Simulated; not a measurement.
**TaN: energy over the lattice constants a and c**

Aim: map the energy of TaN (P-6m2, No. 187; 2 atoms in the cell) over two coordinates, and find its wells, ridges and stiffness.

Program: an electronic-structure code. Level of theory: DFT PBE, scalar-relativistic, plane waves, PAW. These are calculated values, not measurements.

1 further run of the same task is left out (set aside as unsound or not needed).

## (1) Starting point

It takes space group P-6m2 (No. 187, hexagonal). Conventional cell: a = 2.938 Å, b = 2.938 Å, c = 2.883 Å, α = 90.00°, β = 90.00°, γ = 120.00°. Ta (site symmetry -6m2) has 6 N at 2.23 Å as nearest neighbours. N (site symmetry -6m2) has 6 Ta at 2.23 Å as nearest neighbours.

Structure file:

```cif
data_structure
_symmetry_space_group_name_H-M 'P-6m2'
_symmetry_Int_Tables_number 187
_cell_length_a 2.9380
_cell_length_b 2.9380
_cell_length_c 2.8830
_cell_angle_alpha 90.000
_cell_angle_beta 90.000
_cell_angle_gamma 120.000
_cell_volume 21.55
loop_
_atom_site_label
_atom_site_type_symbol
_atom_site_symmetry_multiplicity
_atom_site_Wyckoff_symbol
_atom_site_fract_x
_atom_site_fract_y
_atom_site_fract_z
_atom_site_occupancy
Ta1 Ta 1 b 0.00000 0.00000 0.50000 1
N1 N 1 e 0.66667 0.33333 0.00000 1
```

Source of the structure: the Crystallography Open Database.

## (2) A first look at the start

input.yaml

```yaml
crystal:
  lattice:
    - [2.9379988584, 0.0, 0.0]
    - [-1.4689994292, 2.5443816477, 0.0]
    - [0.0, 0.0, 2.883]
  atoms:
    - { symbol: Ta, position: [0.3333333333, 0.6666666667, 0.5] }
    - { symbol: "N", position: [0.0, 0.0, 0.0] }
basis:
  ecutwfc: 520.0
kpoints:
  mp_grid: { grid: [9, 9, 6] }
hamiltonian:
  xc: pbe
scf:
  occupations: { method: gaussian, width: 0.1 }
output:
  forces: true
  stress: true
  eigenvalues: true
```

On the command line:

```bash
dft run input.yaml --threads 1 --pin off --max-ram 2048MiB --backend cpu --events-out ev --progress --plain --runs-dir out
```

Output (excerpt; [...] marks lines left out):

```text
Warning: RAYON_NUM_THREADS=1 ignored (pool sized by the plan → 1); use --threads N
[...]
Pseudopotentials: kind: paw
Pseudopotential: Ta, paw, valence charge 13, recommended cutoff 420 eV (normal), Ta.paw
Pseudopotential: N, paw, valence charge 5, recommended cutoff 420 eV (normal), N.paw
Functional definition: PBE
[...]
Crystal: 2 atoms, lattice volume = 21.552 Å³
Basis set: ecut = 520 eV, 599 PW (Γ), exchange–correlation on 48×48×48 points (8 copies of the dense FFT grid, shifted against one another)
Bands: 13, of which v1, the nominal top of the filled ones, is band 9 counted from 1 (8 counted from 0)
Symmetry: 12 space group operations
Space group: P-6m2 (ITA 187), of the structure as read, at distance tolerance 2.8e-5 Å
[...]
SCF converged after 6 iterations
Free energy (F): -10318.531376 eV
[...]
E sigma→0 (E₀):  -10318.531078 eV
Entropy (-TS):   -0.000595 eV (-0.298 meV/atom)
Fermi energy:    20.443822 eV
[...]
--- Forces (eV/Å), atoms counted from 1 ---
  atom   1  Ta     0.00000000     0.00000000     0.00000000
  atom   2  N     -0.00000000     0.00000000     0.00000000
[...]
--- Stress (GPa, compression-positive) ---
        4.522908       0.000000       0.000000
        0.000000       4.522908       0.000000
        0.000000       0.000000       5.033086
  P = ⅓ Tr σ = 4.6930 GPa (46.930 kbar)
--- Band table (eV; the first three rows and the last of 48) ---
  k-point 0: bands = ["-48.2016", "-14.5502", "-14.2861", "-14.2861", "2.4828", "15.6731", "15.6731", "16.0408", "17.3055", "22.4416", "23.8209", "23.8209", "24.2599"]
[...]
```

It took 2.2 s on 1 thread of Arm Neoverse V1, shared host; peak memory 0.29 GiB.

Read-out: pressure 4.7 GPa, largest force 0.00 eV/Å, gap on this mesh none (metal). The gap decides the next run's mesh: 18×18×14 points.

(Continued in part 2 of 4.)
